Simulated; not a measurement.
# YAu: fixed spin moment, part 3 of 4

Aim: map the energy of YAu against its total spin moment, held by a constraint, beside free and non-magnetic runs and runs in a field. Methods of the runs shown: PAW.

DFT LDA; a database cell (COD).

## Step 8: Total moment held at 0.5 μB, PAW

Contents of input.yaml:

```yaml
crystal:
  lattice:
    - [3.559, 0.0, 0.0]
    - [0.0, 3.559, 0.0]
    - [0.0, 0.0, 3.559]
  atoms:
    - { symbol: "Y", position: [0.5, 0.5, 0.5], spin: 0.5 }
    - { symbol: Au, position: [0.0, 0.0, 0.0] }
magnetization:
  spin_polarized: true
  initial_magnetization: 0.5
  spin_locking: { lock_magnetization: hard }
kpoints:
  mp_grid: { grid: [9, 9, 9] }
scf:
  occupations: { method: fermi_dirac, width: 0.08 }
  lower_state_search: "off"
hamiltonian:
  xc: lda
  pseudopotentials: { kind: paw }
output:
  forces: true
  stress: true
  eigenvalues: true
  write_density: true
  write_potential: true
  elf: true
  volumetric_format: npy
```

Command:

```console
dft run input.yaml --threads 1 --pin off --max-ram 3072MiB --backend cpu --events-out ev --progress --plain --runs-dir out
```

Standard output, cut to the lines that bear on the results:

```text
Warning: output.stress: scf.convergence.dr2_threshold = 1e-7 eV (the SCF's general default) is looser than the 2e-10 eV advised for a printed stress (1e-10 eV for each atom of the cell: 2). What an SCF threshold leaves in a stress goes as its square root, and in the free energy as the [...]
Pseudopotentials: kind: paw
Pseudopotential: Y, paw, valence charge 11, recommended cutoff 420 eV (normal)
Pseudopotential: Au, paw, valence charge 19, recommended cutoff 420 eV (normal)
Functional definition: SPW92
[...]
Crystal: 2 atoms, lattice volume = 45.080 Å³
[...]
  atom   1  Y      0.00000000     0.00000000     0.00000000
  atom   2  Au    -0.00000000    -0.00000000     0.00000000
[...]
--- Stress (GPa, compression-positive) ---
       -3.593089       0.000000       0.000000
       -0.000000      -3.593089       0.000000
        0.000000       0.000000      -3.593089
  P = ⅓ Tr σ = -3.5931 GPa (-35.931 kbar)
--- Band table (eV; the first three rows and the last of 70) ---
  k-point 0 ↑: bands = ["-91.4670", "-42.7494", "-42.7494", "-42.7494", "-28.0003", "-7.9081", "-7.9081", "-7.9081", "7.1517", "9.1021", "9.1021", "10.3568", "10.3568", "10.3568", "15.6668", "15.6668", "19.2862", "19.2862", "19.2862", "20.4409"]
[...]
```

It took 4.8 s on 1 thread of Arm Neoverse V1, shared host; peak memory 0.32 GiB.

In short: total moment 0.50 μB; site moments Y1 0.18, Au2 0.10 μB; pressure -3.59 GPa; no gap.

Density in a lattice plane of the grid's cell (edges 3.56 and 3.56 Å, at 0.000 of the third edge), which holds Au.

Ten even steps from ' ' (0.08 e/Å³) to '@' (15.16 e/Å³):
```
%%%%**++--..                          ..--++**%%
****++--::..                          ..::--++**
====--::..                              ..::--==
::::....                                  ....::
..                                              
                                                
                                                
                                                
                                                
                                                
                                                
                                                
                                                
                                                
..                                              
::::....                                  ....::
====--::..                              ..::--==
****++--::..                          ..::--++**
%%%%**++--..                          ..--++**%%
@@@@##++--::..                      ..::--++##@@
```
Columns run along the first of these edges and rows up along the second, over one cell in 24 and 20 even steps from the bottom left corner. Atoms in the plane (fractional): Au at (0.00, 0.00).

ELF in the same plane.

Values, 12 rows by 12 columns:
```
0.69 0.62 0.52 0.40 0.31 0.29 0.26 0.29 0.31 0.40 0.52 0.62
0.56 0.52 0.44 0.35 0.33 0.31 0.28 0.31 0.33 0.35 0.44 0.52
0.43 0.40 0.35 0.35 0.36 0.31 0.27 0.31 0.36 0.35 0.35 0.40
0.30 0.31 0.33 0.36 0.33 0.25 0.20 0.25 0.33 0.36 0.33 0.31
0.28 0.29 0.31 0.31 0.25 0.17 0.13 0.17 0.25 0.31 0.31 0.29
0.25 0.26 0.28 0.27 0.20 0.13 0.10 0.13 0.20 0.27 0.28 0.26
0.28 0.29 0.31 0.31 0.25 0.17 0.13 0.17 0.25 0.31 0.31 0.29
0.30 0.31 0.33 0.36 0.33 0.25 0.20 0.25 0.33 0.36 0.33 0.31
0.43 0.40 0.35 0.35 0.36 0.31 0.27 0.31 0.36 0.35 0.35 0.40
0.56 0.52 0.44 0.35 0.33 0.31 0.28 0.31 0.33 0.35 0.44 0.52
0.69 0.62 0.52 0.40 0.31 0.29 0.26 0.29 0.31 0.40 0.52 0.62
0.81 0.69 0.56 0.43 0.30 0.28 0.25 0.28 0.30 0.43 0.56 0.69
```
Columns run along the first of these edges and rows up along the second, over one cell in 12 and 12 even steps from the bottom left corner. Atoms in the plane (fractional): Au at (0.00, 0.00).

Both are smooth fields of the valence electrons: close to the nuclei they are not physical.

Spin density (up less down) in a lattice plane of the grid's cell (edges 3.56 and 3.56 Å, at 0.000 of the third edge), which holds Au.

Ten even steps from ' ' (0.01 e/Å³) to '@' (0.03 e/Å³):
```
##********--::....              ....::--********
@@**--......................................--**
@@**--        ......................        --**
**==::      ..........................      ::==
--::..    ..............................    ..::
................::::::::::::::::::..............
..............::::::::::::::::::::::............
    ..........::::::::::::::::::::::..........  
    ..........::::::::::::::::::::::..........  
      ........::::::::::::::::::::::........    
    ..........::::::::::::::::::::::..........  
    ..........::::::::::::::::::::::..........  
..............::::::::::::::::::::::............
................::::::::::::::::::..............
--::..    ..............................    ..::
**==::      ..........................      ::==
@@**--        ......................        --**
@@**--......................................--**
##********--::....              ....::--********
**##%%@@@@++--....              ....--++@@@@%%##
```
Columns run along the first of these edges and rows up along the second, over one cell in 24 and 20 even steps from the bottom left corner. Atoms in the plane (fractional): Au at (0.00, 0.00).

## Step 9: Total moment held at 0.75 μB, PAW

Contents of input.yaml:

```yaml
crystal:
  lattice:
    - [3.559, 0.0, 0.0]
    - [0.0, 3.559, 0.0]
    - [0.0, 0.0, 3.559]
  atoms:
    - { symbol: "Y", position: [0.5, 0.5, 0.5], spin: 0.75 }
    - { symbol: Au, position: [0.0, 0.0, 0.0] }
magnetization:
  spin_polarized: true
  initial_magnetization: 0.75
  spin_locking: { lock_magnetization: hard }
kpoints:
  mp_grid: { grid: [9, 9, 9] }
scf:
  occupations: { method: fermi_dirac, width: 0.08 }
  lower_state_search: "off"
hamiltonian:
  xc: lda
  pseudopotentials: { kind: paw }
output:
  forces: true
  stress: true
  eigenvalues: true
```

Command:

```console
dft run input.yaml --threads 1 --pin off --max-ram 3072MiB --backend cpu --events-out ev --progress --plain --runs-dir out
```

Standard output, cut to the lines that bear on the results:

```text
Warning: output.stress: scf.convergence.dr2_threshold = 1e-7 eV (the SCF's general default) is looser than the 2e-10 eV advised for a printed stress (1e-10 eV for each atom of the cell: 2). What an SCF threshold leaves in a stress goes as its square root, and in the free energy as the [...]
Pseudopotentials: kind: paw
Pseudopotential: Y, paw, valence charge 11, recommended cutoff 420 eV (normal)
Pseudopotential: Au, paw, valence charge 19, recommended cutoff 420 eV (normal)
Functional definition: SPW92
[...]
Crystal: 2 atoms, lattice volume = 45.080 Å³
[...]
  atom   1  Y      0.00000000     0.00000000     0.00000000
  atom   2  Au    -0.00000000    -0.00000000    -0.00000000
[...]
--- Stress (GPa, compression-positive) ---
       -3.424228       0.000000       0.000000
        0.000000      -3.424228       0.000000
        0.000000       0.000000      -3.424228
  P = ⅓ Tr σ = -3.4242 GPa (-34.242 kbar)
--- Band table (eV; the first three rows and the last of 70) ---
  k-point 0 ↑: bands = ["-91.4916", "-42.7759", "-42.7759", "-42.7759", "-27.9776", "-7.8938", "-7.8938", "-7.8938", "7.1041", "9.0624", "9.0624", "10.3253", "10.3253", "10.3253", "15.6354", "15.6354", "19.2782", "19.2782", "19.2782", "20.3967"]
[...]
```

Wall time 3.6 s (1 thread of Arm Neoverse V1, shared host); peak memory 0.32 GiB.

In short: total moment 0.75 μB; site moments Y1 0.27, Au2 0.15 μB; pressure -3.42 GPa; no gap.

## Step 10: Total moment held at 1 μB, PAW

input.yaml, as its differences from that of step 9:

```diff
@@ -6,3 +6,3 @@
   atoms:
-    - { symbol: "Y", position: [0.5, 0.5, 0.5], spin: 0.75 }
+    - { symbol: "Y", position: [0.5, 0.5, 0.5], spin: 1.0 }
     - { symbol: Au, position: [0.0, 0.0, 0.0] }
@@ -10,3 +10,3 @@
   spin_polarized: true
-  initial_magnetization: 0.75
+  initial_magnetization: 1.0
   spin_locking: { lock_magnetization: hard }
```

Command:

```console
dft run input.yaml --threads 1 --pin off --max-ram 3072MiB --backend cpu --events-out ev --progress --plain --runs-dir out
```

Standard output:

```text
Warning: output.stress: scf.convergence.dr2_threshold = 1e-7 eV (the SCF's general default) is looser than the 2e-10 eV advised for a printed stress (1e-10 eV for each atom of the cell: 2). What an SCF threshold leaves in a stress goes as its square root, and in the free energy as the threshold itself, and one threshold admits the most on a small cell: of the crystals measured, under no hybrid functional and no lock of the moments, on runs that ended without the residual-converged pass, on stresses that held no estimate of that error, the worst erred by over 100 MPa in a component at 1e-7 eV an atom and by under 5 at 1e-10. Set scf.convergence.dr2_threshold to 2e-10 eV or tighter. The threshold is an SCF's pass mark: one that does not reach it within its budget of iterations ends unconverged, or closes short of it on a stop that the run arms, and scf.convergence.dr2_threshold's page says what that costs each kind of run
Engine: dft
Pseudopotentials: kind: paw
Pseudopotential: Y, paw, valence charge 11, recommended cutoff 420 eV (normal)
Pseudopotential: Au, paw, valence charge 19, recommended cutoff 420 eV (normal)
Functional definition: SPW92
  exchange = slater_x
  correlation = pw_c
Crystal: 2 atoms, lattice volume = 45.080 Å³
Basis set: ecut = 420 eV, 895 PW (Γ)
Bands: 20, of which v1, the nominal top of the filled ones, is band 15 counted from 1 (14 counted from 0)
Symmetry: 48 space group operations
Space group: Pm-3m (ITA 221), of the structure as read, at distance tolerance 3.6e-5 Å
Magnetic group: BNS 221.92 (UNI 1594), of the structure as read, at distance tolerance 3.6e-5 Å
k-points: 35 of 729
Non-local potential: Y, projectors of the file, l = 0: 3, l = 1: 2, l = 2: 2, l = 3: 1
Non-local potential: Au, projectors of the file, l = 0: 3, l = 1: 2, l = 2: 2, l = 3: 1
PAW form: soft (Blöchl's): semilocal exchange-correlation on the pseudo side does not see the compensation charge
PAW frozen core: Y, regenerated for the run's functional, and the local potential with it (the file was generated under x = pbe(κ = 0.804, μ = 0.2195149727645171), c = pbe(β = 0.06672455060314922))
PAW frozen core: Au, regenerated for the run's functional, and the local potential with it (the file was generated under x = pbe(κ = 0.804, μ = 0.2195149727645171), c = pbe(β = 0.06672455060314922))
PAW one-centre angular grid: Y, 590 points (default); XC on 64 Gauss nodes
PAW one-centre angular grid: Au, 590 points (default); XC on 64 Gauss nodes
Initial density: superposition of atomic densities (chi_scale 0.1, normalization cell, long waves kept (reshape's long-wave potential 0.00 eV rms))
Starting moments: Σ|m| = 1 μB on 1 of 2 sites
Initial wavefunctions: pseudopotential atomic-orbital guess
Functional: x = slater, c = lda
SCF iter   1: F=—  HF=-16619.926094 eV  |F-HF|=—  |Δ(HF+E_count)|=         —  Δρ=1.53e-1 (↑1.22e-1 ↓1.53e-1)  dr2=6.53e1  dr2_m=2.39e-1  M=1.000 μB ∫|m|=1.000 μB  β_m=0.30  ethr=3.10e-3  ⟨swp⟩=4.8  Hψ=5571  notcnv=0
preconditioner: auto → Kerker (q_TF=auto, 2.549 Å⁻¹)  [metal: Δε(μ)=0.008 eV  Ē_g=4.727 eV  σ=0.080 eV  W_gap=0.03  n_scr=18 (ndim 8)  ℏωp=20.7 eV  f_vac=0.000  D(μ)=4.12/eV (n_scr^D=56)]
spin=Collinear: Kerker preconditioning applied to the charge; magnetization (m = ρ↑ − ρ↓) channel mixes plain (no charge-response kernel on spin).
SCF iter   2: F=—  HF=-16612.447049 eV  |F-HF|=—  |Δ(HF+E_count)|=    7.48e0  Δρ=3.69e-2 (↑2.71e-2 ↓3.69e-2)  dr2=2.70e0  dr2_m=9.86e-2  M=1.000 μB ∫|m|=1.000 μB  β_m=0.33  ethr=3.10e-3  ⟨swp⟩=3.0  Hψ=3574  notcnv=0
SCF iter   3: F=—  HF=-16612.036692 eV  |F-HF|=—  |Δ(HF+E_count)|=   4.10e-1  Δρ=1.83e-2 (↑1.38e-2 ↓1.83e-2)  dr2=4.25e-1  dr2_m=4.08e-2  M=1.000 μB ∫|m|=1.000 μB  β_m=0.66  ethr=3.10e-3  ⟨swp⟩=2.2  Hψ=2401  notcnv=0
SCF iter   4: F=—  HF=-16612.065224 eV  |F-HF|=—  |Δ(HF+E_count)|=   2.85e-2  Δρ=9.37e-3 (↑7.33e-3 ↓9.37e-3)  dr2=2.11e-1  dr2_m=8.04e-4  M=1.000 μB ∫|m|=1.000 μB  β_m=0.77  ethr=1.42e-3  ⟨swp⟩=2.9  Hψ=3019  notcnv=0
SCF iter   5: F=—  HF=-16612.024905 eV  |F-HF|=—  |Δ(HF+E_count)|=   4.03e-2  Δρ=4.54e-3 (↑3.52e-3 ↓4.54e-3)  dr2=5.49e-2  dr2_m=1.38e-4  M=1.000 μB ∫|m|=1.000 μB  β_m=0.89  ethr=7.04e-4  ⟨swp⟩=1.6  Hψ=2045  notcnv=0
SCF iter   6: F=—  HF=-16612.014101 eV  |F-HF|=—  |Δ(HF+E_count)|=   1.08e-2  Δρ=1.74e-3 (↑1.29e-3 ↓1.74e-3)  dr2=9.28e-3  dr2_m=2.63e-5  M=1.000 μB ∫|m|=1.000 μB  β_m=0.94  ethr=1.83e-4  ⟨swp⟩=1.5  Hψ=1619  notcnv=0
SCF iter   7: F=—  HF=-16612.012326 eV  |F-HF|=—  |Δ(HF+E_count)|=   1.78e-3  Δρ=7.10e-4 (↑6.36e-4 ↓7.10e-4)  dr2=1.86e-3  dr2_m=2.47e-6  M=1.000 μB ∫|m|=1.000 μB  β_m=0.97  ethr=3.09e-5  ⟨swp⟩=1.4  Hψ=1449  notcnv=0
SCF iter   8: F=—  HF=-16612.011954 eV  |F-HF|=—  |Δ(HF+E_count)|=   3.72e-4  Δρ=2.33e-4 (↑1.93e-4 ↓2.33e-4)  dr2=1.93e-4  dr2_m=3.51e-7  M=1.000 μB ∫|m|=1.000 μB  β_m=0.99  ethr=6.19e-6  ⟨swp⟩=2.0  Hψ=1731  notcnv=0
SCF iter   9: F=—  HF=-16612.011906 eV  |F-HF|=—  |Δ(HF+E_count)|=   4.83e-5  Δρ=1.21e-5 (↑1.06e-5 ↓1.21e-5)  dr2=3.39e-7  dr2_m=1.02e-8  M=1.000 μB ∫|m|=1.000 μB  β_m=0.99  ethr=6.44e-7  ⟨swp⟩=2.0  Hψ=1879  notcnv=0
SCF iter  10: F=—  HF=-16612.011910 eV  |F-HF|=—  |Δ(HF+E_count)|=   3.80e-6  Δρ=2.23e-6 (↑2.23e-6 ↓1.69e-6)  dr2=6.79e-9  dr2_m=2.02e-10  M=1.000 μB ∫|m|=1.000 μB  β_m=1.00  ethr=3.33e-10  ⟨swp⟩=6.2  Hψ=6386  notcnv=0
SCF iter  11: F=-16612.011910 eV  HF=-16612.011910 eV  |F-HF|=6.55e-11  |Δ(HF+E_count)|=   1.18e-9  Δρ=2.98e-7 (↑2.98e-7 ↓2.94e-7)  dr2=1.43e-10  dr2_m=2.82e-12  M=1.000 μB ∫|m|=1.000 μB  ethr=2.26e-11  ⟨swp⟩=1.6  Hψ=3711  notcnv=0
SCF 1 converged in 11 iterations: F = -16612.011910 eV  dr2 = 1.43e-10
SCF converged after 11 iterations
Stability checked in part: among states of this total moment the steps that led to this state did not find it unstable. No probe was made; neither looks for a lower state of another moment (fixed_total_moment; see scf.lower_state_search)
Magnetization: 1.0000 μB (15.5000 up, 14.5000 down)
Absolute magnetization: 1.0005 μB (∫|ρ↑−ρ↓|, with the PAW one-centre terms)
Spin contamination: 0.0007 ħ² per cell (⟨S²⟩ above its minimum at these occupations)
Per-site moments (μB) at R_I (Å): [(0.35113161598725057, 1.271401069978387), (0.20695590541367118, 1.271401069978387)]
Free energy (F): -16612.011910 eV
Harris-Foulkes:  -16612.011910 eV  (|F-HF|=6.55e-11)
Internal energy: -16611.968474 eV  (E = F + TS)
E sigma→0 (E₀):  -16611.990192 eV
Entropy (-TS):   -0.043435 eV (-21.718 meV/atom)
Fermi energy:    14.756487 (↑ 15.266468, ↓ 14.246506) eV
--- Per-component energies (eV) ---
  E_band       = -394.149872
  E_kinetic    = 912.004334
  E_local      = -2791.092299  (includes V_loc(G=0)·N_el)
  E_nonlocal   = 132.046009
  E_hartree    = 1125.655993
  E_xc         = -400.039953
  E_vxc        = -475.665410  (∫ρ·V_xc dr)
  E_paw        = -12146.675201  (= ΣΔE_a)
  E_vpaw       = -422.756362  (= ΣTr[D̂ρ^β])
  E_aug_tail   = 0.001280  (compensation charges beyond the density's cutoff)
  E_ewald      = -3444.720942
  E_core_change = 0.852303  (= ΣΔE_core)
  E_smearing   = -0.043435  (= −TS)
  E_closure    = -0.000000  (closes the sum)
  Σ components = -16612.011910   (vs F -16612.011910, Δ=0.00e0)
--- Forces (eV/Å), atoms counted from 1 ---
  atom   1  Y      0.00000000     0.00000000    -0.00000000
  atom   2  Au    -0.00000000    -0.00000000     0.00000000
  max |Σ_I F_I| component: 6.44e-30 eV/Å
--- Stress (GPa, compression-positive) ---
       -3.140011       0.000000       0.000000
        0.000000      -3.140011       0.000000
        0.000000       0.000000      -3.140011
  P = ⅓ Tr σ = -3.1400 GPa (-31.400 kbar)
--- Band table (eV; the first three rows and the last of 70) ---
  k-point 0 ↑: bands = ["-91.5071", "-42.7940", "-42.7940", "-42.7940", "-27.9465", "-7.8713", "-7.8713", "-7.8713", "7.0561", "9.0260", "9.0260", "10.2987", "10.2987", "10.2987", "15.6094", "15.6094", "19.2770", "19.2770", "19.2770", "20.3527"]
  k-point 1 ↑: bands = ["-91.5071", "-42.7949", "-42.7939", "-42.7939", "-27.9432", "-7.9180", "-7.8685", "-7.8685", "7.2608", "9.0739", "9.1331", "10.2778", "10.2778", "10.3174", "15.5031", "15.5990", "18.3564", "18.3564", "19.2110", "19.6058"]
  k-point 2 ↑: bands = ["-91.5070", "-42.7972", "-42.7938", "-42.7938", "-27.9350", "-8.0340", "-7.8615", "-7.8615", "7.8351", "9.2015", "9.4293", "10.2272", "10.2272", "10.3657", "15.1738", "15.2293", "17.3007", "17.3007", "18.8129", "19.0455"]
  k-point 34 ↓: bands = ["-91.4561", "-42.7414", "-42.7414", "-42.7414", "-27.6787", "-7.9026", "-7.9026", "-7.9020", "9.7943", "9.8591", "9.8591", "11.0331", "11.0331", "12.6720", "13.4791", "13.4791", "15.6807", "20.0503", "20.0503", "21.3371"]
```

Run time: 3.9 s. Hardware: 1 thread of Arm Neoverse V1, shared host; peak memory 0.32 GiB.

In short: total moment 1.00 μB; site moments Y1 0.35, Au2 0.21 μB; pressure -3.14 GPa; no gap.

[end of part 3 of 4]
